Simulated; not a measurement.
# ZrB2: a listed cell, distorted in several ways

Aim: see how energy, forces, stress and gap of ZrB2 answer to random distortions, further strains and shifts, distortions that keep the symmetry. Nothing is relaxed unless a step says so.

Program: an electronic-structure code. Level of theory: DFT PBEsol, scalar-relativistic, plane waves, PAW. These are calculated values, not measurements.

1 further run of the same task is left out (set aside as unsound or not needed).

**1. The structure to begin with**

Symmetry: P6/mmm, No. 191, hexagonal system. The conventional cell has a = 3.165 Å, b = 3.165 Å, c = 3.520 Å, α = 90.00°, β = 90.00°, γ = 120.00°. Around Zr (site symmetry 6/mmm) lie 12 B at 2.54 Å. B (site symmetry -6m2) is surrounded by 3 B at 1.83 Å and 6 Zr at 2.54 Å.

As a file:

```xyz
3
Lattice="3.1650 0.0000 0.0000 -1.5825 2.7410 0.0000 0.0000 0.0000 3.5200" Properties=species:S:1:pos:R:3 pbc="T T T"
Zr    0.0000    0.0000    0.0000
B     0.0000    1.8273    1.7600
B     1.5825    0.9137    1.7600
```

The structure comes from the Crystallography Open Database.

**2. A change within the space group**

What differs from the listed cell: strain xx, yy, zz, yz, xz, xy = -4.6, -4.6, +1.4, +0.0, +0.0, +0.0 %.

File input.yaml:

```yaml
crystal:
  lattice:
    - [3.0194098335, 0.0, 0.0]
    - [-1.5097049168, 2.6148856203, 0.0]
    - [0.0, 0.0, 3.56928]
  atoms:
    - { symbol: Zr, position: [0.0, 0.0, 0.0] }
    - { symbol: B, position: [0.3333333333, 0.6666666667, 0.5] }
    - { symbol: B, position: [0.6666666667, 0.3333333333, 0.5] }
basis:
  ecutwfc: 420
kpoints:
  mp_grid: { grid: [15, 15, 10] }
hamiltonian:
  xc: pbesol
scf:
  occupations: { method: gaussian, width: 0.1 }
output:
  forces: true
  stress: true
  eigenvalues: true
```

Log, cut to the lines that bear on the results:

```text
Warning: RAYON_NUM_THREADS=1 ignored (pool sized by the plan → 1); use --threads N
[...]
Pseudopotentials: kind: paw
Pseudopotential: Zr, paw, valence charge 12, recommended cutoff 420 eV (normal), Zr.paw
Pseudopotential: B, paw, valence charge 3, recommended cutoff 420 eV (normal), B.paw
Functional definition: PBEsol
[...]
Crystal: 3 atoms, lattice volume = 28.181 Å³
Basis set: ecut = 420 eV, 539 PW (Γ), exchange–correlation on 48×48×48 points (8 copies of the dense FFT grid, shifted against one another)
Bands: 13, of which v1, the nominal top of the filled ones, is band 9 counted from 1 (8 counted from 0)
Symmetry: 24 space group operations
Space group: P6/mmm (ITA 191), of the structure as read, at distance tolerance 3.0e-5 Å
k-points: 162 of 2250
[...]
SCF iter   1: F=—  HF=-4437.004027 eV  |F-HF|=—  |Δ(HF+E_count)|=         —  Δρ=4.53e-3  dr2=7.85e-3  ethr=1.77e-3  ⟨swp⟩=5.0  Hψ=10383  notcnv=0
[...]
SCF iter   6: F=-4437.001568 eV  HF=-4437.001568 eV  |F-HF|=8.15e-9  |Δ(HF+E_count)|=   1.66e-7  Δρ=7.14e-6  dr2=1.01e-8  ethr=5.56e-10  ⟨swp⟩=5.0  Hψ=9628  notcnv=0
[...]
SCF converged after 6 iterations
Free energy (F): -4437.001568 eV
[...]
E sigma→0 (E₀):  -4437.000662 eV
Entropy (-TS):   -0.001814 eV (-0.605 meV/atom)
Fermi energy:    17.013764 eV
[...]
--- Forces (eV/Å), atoms counted from 1 ---
  atom   1  Zr     0.00000000    -0.00000000     0.00000000
  atom   2  B      0.00000000     0.00000000     0.00000000
  atom   3  B     -0.00000000    -0.00000000     0.00000000
[...]
--- Stress (GPa, compression-positive) ---
       29.708277      -0.000000       0.000000
       -0.000000      29.708277       0.000000
        0.000000       0.000000       4.039641
  P = ⅓ Tr σ = 21.1521 GPa (211.521 kbar)
--- Band table (eV; the first three rows and the last of 162) ---
  k-point 0: bands = ["-31.1921", "-9.5135", "-8.6381", "-8.6381", "3.9823", "14.1740", "14.4438", "14.8062", "14.8062", "21.0213", "21.0213", "21.3022", "21.3022"]
[...]
```

Wall time 3.6 s (1 thread of an Arm CPU, shared host); peak memory 0.33 GiB.

**3. Random moves and strain, cell strained**

The change: strain xx, yy, zz, yz, xz, xy = +0.4, -0.4, +0.6, -1.0, -0.4, +0.3 %; atoms moved by 0.03 Å root mean square, at most 0.04 Å.

File input.yaml:

```yaml
crystal:
  lattice:
    - [3.1765837249, 0.0085771495, -0.0117104994]
    - [-1.5808638331, 2.7258000252, -0.0215544528]
    - [-0.013024, -0.0352, 3.5423872]
  atoms:
    - { symbol: Zr, position: [-0.0002204365, 0.0042795065, 0.0051278409] }
    - { symbol: B, position: [0.3415816924, 0.6675678075, 0.5034744318] }
    - { symbol: B, position: [0.6586355845, 0.328152686, 0.4913948864] }
basis:
  ecutwfc: 420
kpoints:
  mp_grid: { grid: [14, 14, 10] }
hamiltonian:
  xc: pbesol
scf:
  occupations: { method: gaussian, width: 0.1 }
output:
  forces: true
  stress: true
  eigenvalues: true
```

Log, cut to the lines that bear on the results:

```text
Warning: RAYON_NUM_THREADS=1 ignored (pool sized by the plan → 1); use --threads N
[...]
Pseudopotentials: kind: paw
Pseudopotential: Zr, paw, valence charge 12, recommended cutoff 420 eV (normal), Zr.paw
Pseudopotential: B, paw, valence charge 3, recommended cutoff 420 eV (normal), B.paw
Functional definition: PBEsol
[...]
Crystal: 3 atoms, lattice volume = 30.717 Å³
Basis set: ecut = 420 eV, 571 PW (Γ), exchange–correlation on 48×48×48 points (8 copies of the dense FFT grid, shifted against one another)
Bands: 13, of which v1, the nominal top of the filled ones, is band 9 counted from 1 (8 counted from 0)
Symmetry: 1 space group operations
Space group: P1 (ITA 1), of the structure as read, at distance tolerance 3.1e-5 Å
k-points: 984 of 1960 (time reversal used)
[...]
SCF iter   1: F=—  HF=-4437.179765 eV  |F-HF|=—  |Δ(HF+E_count)|=         —  Δρ=4.98e-3  dr2=1.24e-2  ethr=1.77e-3  ⟨swp⟩=4.8  Hψ=62220  notcnv=0
[...]
SCF iter   6: F=-4437.176046 eV  HF=-4437.176047 eV  |F-HF|=8.04e-8  |Δ(HF+E_count)|=   4.55e-7  Δρ=1.98e-5  dr2=9.83e-8  ethr=5.56e-10  ⟨swp⟩=3.0  Hψ=52376  notcnv=0
[...]
SCF converged after 6 iterations
Free energy (F): -4437.176046 eV
[...]
E sigma→0 (E₀):  -4437.175283 eV
Entropy (-TS):   -0.001526 eV (-0.509 meV/atom)
Fermi energy:    15.711144 eV
[...]
--- Forces (eV/Å), atoms counted from 1 ---
  atom   1  Zr     0.13011417    -0.25397171    -0.39031167
  atom   2  B     -0.52669679    -0.04126073    -0.07166458
  atom   3  B      0.39658254     0.29522631     0.46194758
[...]
--- Stress (GPa, compression-positive) ---
       -4.236518      -0.886902       1.835834
       -0.886902      -0.827011       5.193280
        1.835834       5.193280      -4.979625
  P = ⅓ Tr σ = -3.3477 GPa (-33.477 kbar)
--- Band table (eV; the first three rows and the last of 984) ---
  k-point 0: bands = ["-32.8021", "-11.0354", "-10.4701", "-10.4393", "2.9955", "12.9598", "13.0163", "13.2441", "13.4207", "18.9861", "19.1148", "19.7821", "19.9959"]
[...]
```

It took 35 s on 1 thread of an Arm CPU, shared host; peak memory 0.72 GiB.

**4. A distortion that keeps the symmetry**

What differs from the listed cell: strain xx, yy, zz, yz, xz, xy = +4.0, +4.0, -5.0, +0.0, +0.0, +0.0 %.

File input.yaml:

```yaml
crystal:
  lattice:
    - [3.2922644685, 0.0, 0.0]
    - [-1.6461322343, 2.8511846657, 0.0]
    - [0.0, 0.0, 3.3447392]
  atoms:
    - { symbol: Zr, position: [0.0, 0.0, 0.0] }
    - { symbol: B, position: [0.3333333333, 0.6666666667, 0.5] }
    - { symbol: B, position: [0.6666666667, 0.3333333333, 0.5] }
basis:
  ecutwfc: 420
kpoints:
  mp_grid: { grid: [15, 15, 12] }
hamiltonian:
  xc: pbesol
scf:
  occupations: { method: gaussian, width: 0.1 }
output:
  forces: true
  stress: true
  eigenvalues: true
```

Log, cut to the lines that bear on the results:

```text
Warning: RAYON_NUM_THREADS=1 ignored (pool sized by the plan → 1); use --threads N
[...]
Pseudopotentials: kind: paw
Pseudopotential: Zr, paw, valence charge 12, recommended cutoff 420 eV (normal), Zr.paw
Pseudopotential: B, paw, valence charge 3, recommended cutoff 420 eV (normal), B.paw
Functional definition: PBEsol
[...]
Crystal: 3 atoms, lattice volume = 31.397 Å³
Basis set: ecut = 420 eV, 635 PW (Γ), exchange–correlation on 48×48×48 points (8 copies of the dense FFT grid, shifted against one another)
Bands: 13, of which v1, the nominal top of the filled ones, is band 9 counted from 1 (8 counted from 0)
Symmetry: 24 space group operations
Space group: P6/mmm (ITA 191), of the structure as read, at distance tolerance 3.2e-5 Å
k-points: 189 of 2700
[...]
SCF iter   1: F=—  HF=-4437.017291 eV  |F-HF|=—  |Δ(HF+E_count)|=         —  Δρ=5.27e-3  dr2=1.40e-2  ethr=1.77e-3  ⟨swp⟩=4.8  Hψ=11966  notcnv=0
[...]
SCF iter   6: F=-4437.012913 eV  HF=-4437.012913 eV  |F-HF|=1.09e-9  |Δ(HF+E_count)|=   8.35e-9  Δρ=1.71e-6  dr2=1.30e-9  ethr=1.13e-10  ⟨swp⟩=1.8  Hψ=7669  notcnv=0
[...]
SCF converged after 6 iterations
Free energy (F): -4437.012913 eV
[...]
E sigma→0 (E₀):  -4437.012136 eV
Entropy (-TS):   -0.001554 eV (-0.518 meV/atom)
Fermi energy:    15.343881 eV
[...]
--- Forces (eV/Å), atoms counted from 1 ---
  atom   1  Zr     0.00000000    -0.00000000     0.00000000
  atom   2  B     -0.00000000    -0.00000000     0.00000000
  atom   3  B      0.00000000     0.00000000     0.00000000
[...]
--- Stress (GPa, compression-positive) ---
      -18.918671      -0.000000      -0.000000
       -0.000000     -18.918671      -0.000000
       -0.000000      -0.000000       9.692203
  P = ⅓ Tr σ = -9.3817 GPa (-93.817 kbar)
--- Band table (eV; the first three rows and the last of 189) ---
  k-point 0: bands = ["-33.0860", "-11.2074", "-10.8923", "-10.8923", "2.8821", "12.1780", "12.1780", "13.0183", "13.8132", "18.6815", "18.6815", "18.8405", "19.8364"]
[...]
```

Run time: 4.1 s. Hardware: 1 thread of an Arm CPU, shared host; peak memory 0.34 GiB.

**5. A distortion of lower symmetry**

What differs from the listed cell: strain xx, yy, zz, yz, xz, xy = -6.4, +2.4, -6.9, -1.0, -1.2, +2.4 %; atoms moved by 0.25 Å root mean square, at most 0.29 Å.

File input.yaml:

```yaml
crystal:
  lattice:
    - [2.9620916867, 0.0764030958, -0.0388345479]
    - [-1.4148788215, 2.7672363243, -0.0091162264]
    - [-0.0431904, -0.0366432, 3.277648]
  atoms:
    - { symbol: Zr, position: [-0.035879457, 0.0512300343, 0.0473892045] }
    - { symbol: B, position: [0.3026755858, 0.5892816605, 0.4575] }
    - { symbol: B, position: [0.7332007117, 0.3594883052, 0.4951107955] }
basis:
  ecutwfc: 420
kpoints:
  mp_grid: { grid: [14, 14, 12] }
hamiltonian:
  xc: pbesol
scf:
  occupations: { method: gaussian, width: 0.1 }
output:
  forces: true
  stress: true
  eigenvalues: true
```

Log, cut to the lines that bear on the results:

```text
Warning: RAYON_NUM_THREADS=1 ignored (pool sized by the plan → 1); use --threads N
[...]
Pseudopotentials: kind: paw
Pseudopotential: Zr, paw, valence charge 12, recommended cutoff 420 eV (normal), Zr.paw
Pseudopotential: B, paw, valence charge 3, recommended cutoff 420 eV (normal), B.paw
Functional definition: PBEsol
[...]
Crystal: 3 atoms, lattice volume = 27.213 Å³
Basis set: ecut = 420 eV, 533 PW (Γ), exchange–correlation on 40×48×48 points (8 copies of the dense FFT grid, shifted against one another)
Bands: 13, of which v1, the nominal top of the filled ones, is band 9 counted from 1 (8 counted from 0)
Symmetry: 1 space group operations
Space group: P1 (ITA 1), of the structure as read, at distance tolerance 3.0e-5 Å
k-points: 1180 of 2352 (time reversal used)
[...]
SCF iter   1: F=—  HF=-4434.078995 eV  |F-HF|=—  |Δ(HF+E_count)|=         —  Δρ=8.74e-3  dr2=2.55e-2  ethr=1.77e-3  ⟨swp⟩=5.1  Hψ=85722  notcnv=0
[...]
SCF iter   6: F=-4434.071243 eV  HF=-4434.071243 eV  |F-HF|=3.83e-9  |Δ(HF+E_count)|=   6.80e-8  Δρ=6.42e-6  dr2=6.93e-9  ethr=5.56e-10  ⟨swp⟩=5.2  Hψ=68498  notcnv=0
[...]
SCF converged after 6 iterations
Free energy (F): -4434.071243 eV
[...]
E sigma→0 (E₀):  -4434.070686 eV
Entropy (-TS):   -0.001114 eV (-0.371 meV/atom)
Fermi energy:    17.459281 eV
[...]
--- Forces (eV/Å), atoms counted from 1 ---
  atom   1  Zr     4.99216471    -5.96306364    -6.29776024
  atom   2  B      1.89959111     5.60449048     3.89603955
  atom   3  B     -6.89174177     0.35852037     2.40167466
[...]
--- Stress (GPa, compression-positive) ---
       69.231839     -10.408326     -15.180364
      -10.408325      49.534812      30.192369
      -15.180365      30.192369      75.427688
  P = ⅓ Tr σ = 64.7314 GPa (647.314 kbar)
--- Band table (eV; the first three rows and the last of 1180) ---
  k-point 0: bands = ["-30.3198", "-8.7199", "-8.1354", "-7.8087", "4.7397", "12.9746", "13.6406", "15.6914", "16.7655", "19.0655", "20.5259", "21.4677", "22.1582"]
[...]
```

Wall time 42 s (1 thread of an Arm CPU, shared host); peak memory 0.75 GiB.

(Continued in part 2 of 2.)
